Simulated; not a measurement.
# CHGeN (singlet): trial inputs and their diagnosis

3 inputs are run for CHGeN (singlet) as typed; the log has to tell whether the result can be used and what must change.

The runs use an electronic-structure code, Gaussian basis; the settings change from run to run.

23 further runs of the same task are left out: 8 that didn't finish, 15 set aside as unsound or not needed.

### 1 What is computed

The geometry is a PBE0/def2-TZVP stationary point (not a proven minimum) of the parent state, kept for this charge and spin. No spin-orbit coupling is included. 

4 atoms, charge 0, spin multiplicity 1.

Atoms are counted from 1 here; the program's logs count them from 0.

Bond lengths: C1–N2 1.228 Å, C1–Ge3 2.120 Å, N2–Ge3 2.234 Å, N2–H4 1.014 Å. Angles: N2–C1–Ge3 78.8°, C1–N2–Ge3 68.6°, C1–N2–H4 135.3°, Ge3–N2–H4 156.2°, C1–Ge3–N2 32.6°.

### 2 Try 1

The input, in.yaml:

```yaml
crystal:
  periodic: [false, false, false]
  atoms:
    - {symbol: C, position_ang: [0.000000, -0.784995, 1.378769]}
    - {symbol: N, position_ang: [0.000000, 0.418069, 1.625258]}
    - {symbol: Ge, position_ang: [0.000000, 0.035580, -0.575618]}
    - {symbol: H, position_ang: [0.000000, 0.980237, 2.468801]}
basis:
  gaussian: {orbitals: cc-pVDZ}
magnetization: {spin_polarized: false, initial_magnetization: 1}
correlation: {method: mp2, electrons: outside_noble_gas}
accuracy: high
```

The run is started by

```bash
> dft run in.yaml --threads 1 --pin off --events-out ev --progress --plain --max-ram 2393MiB
```

Output:

```text
Error: a molecule whose nuclei and cores have a total charge of 46 cannot have a net charge of 0 together with 1 unpaired electrons
```

Run time: 0.03 s. Hardware: 1 thread of Arm Neoverse V2, shared host.

What is wrong: The run was refused. The number of unpaired electrons doesn't fit the electron count. Cure: make charge and initial_magnetization agree.

### 3 Try 2

The input, in.yaml:

```yaml
crystal:
  periodic: [false, false, false]
  atoms:
    - {symbol: C, position_ang: [0.000000, -0.784995, 1.378769]}
    - {symbol: N, position_ang: [0.000000, 0.418069, 1.625258]}
    - {symbol: Ge, position_ang: [0.000000, 0.035580, -0.575618]}
    - {symbol: H, position_ang: [0.000000, 0.980237, 2.468801]}
basis:
  gaussian: {orbitals: STO-3G}
correlation: {method: sc_nevpt2, electrons: outside_noble_gas, active_space: {window: {electrons: 2, orbitals: 2}, states: [{multiplicity: 1, weights: []}]}}
scf: {lower_state_search: off}
```

Launched as before.

Output:

```text
Error: set 0 has no weights, but each of its states needs one positive weight
```

It took 0.03 s on 1 thread of Arm Neoverse V2, shared host.

**Diagnosis.** The run was refused. The list of states asked for (weights, spin or count) can't be met. Fix: mend what the message names.

### 4 Try 3

The input, in.yaml:

```yaml
crystal:
  periodic: [false, false, false]
  atoms:
    - {symbol: C, position_ang: [0.000000, -0.784995, 1.378769]}
    - {symbol: N, position_ang: [0.000000, 0.418069, 1.625258]}
    - {symbol: Ge, position_ang: [0.000000, 0.035580, -0.575618]}
    - {symbol: H, position_ang: [0.000000, 0.980237, 2.468801]}
basis:
  gaussian: {orbitals: def2-mTZVP}
correlation: {method: fic_mrcisd_q, electrons: outside_noble_gas, active_space: {window: {electrons: 2, orbitals: 2}, states: [{multiplicity: 1, irrep: Sigma, weights: [1]}]}}
scf: {lower_state_search: off}
```

Launched as before.

Output:

```text
Functional definition: HF
  name "HF"
  cite "Fock, Z. Phys. 61, 126 (1930) doi:10.1007/BF01340294"
  parent pbe
  exchange = exact_x
  correlation = 0
these checks for a lower state are left out or cut short: stability, starts, cluster_reference, orbital_swaps, neighbouring_geometries, increment
the irreps are read with x along [0.000, 1.000, 0.000], y along [0.000, 0.000, 1.000] and z along [1.000, 0.000, 0.000] of the geometry given
1199 factors; integrals over basis functions are off by at most 2.0e-7 eV
mean field evaluation 1: about -58994.7606 eV, gradient 3.4e1 eV
mean field evaluation 2: about -58994.7619 eV, gradient 3.4e1 eV
mean field evaluation 4: about -58998.2832 eV, gradient 3.8e0 eV
mean field evaluation 8: about -58998.3567 eV, gradient 2.4e-1 eV
mean field -58998.35775018 eV, -2168.1496567957 hartree, gradient 1.8e-6 eV, S^2 0.000000; 0 other end points of the search recorded, 0 dependent functions left out
reference -58998.35775018 eV, -2168.1496567957 hartree; 23, 23 occupied and 54, 54 virtual orbitals, 1199 factors
Error: the irrep Sigma is not accepted for these orbitals, which take A', A'', or 1 to 2
```

Run time: 1.1 s. Hardware: 1 thread of Arm Neoverse V2, shared host.

**Diagnosis.** The run stopped with an error. The symmetry label isn't in the molecule's group. Fix: name an irrep that the log lists.

### 5 Summary

```
try                     level                ended                                                               cause    time
  1       MP2 on ROHF/cc-pVDZ              refused     the number of unpaired electrons doesn't fit the electron count  0.03 s
  2        NEVPT2(2,2)/STO-3G              refused  the list of states asked for (weights, spin or count) can't be met  0.03 s
  3  MRCISD+Q(2,2)/def2-mTZVP  stopped by an error                    the symmetry label isn't in the molecule's group   1.1 s
```

2 refused, 1 stopped by an error.
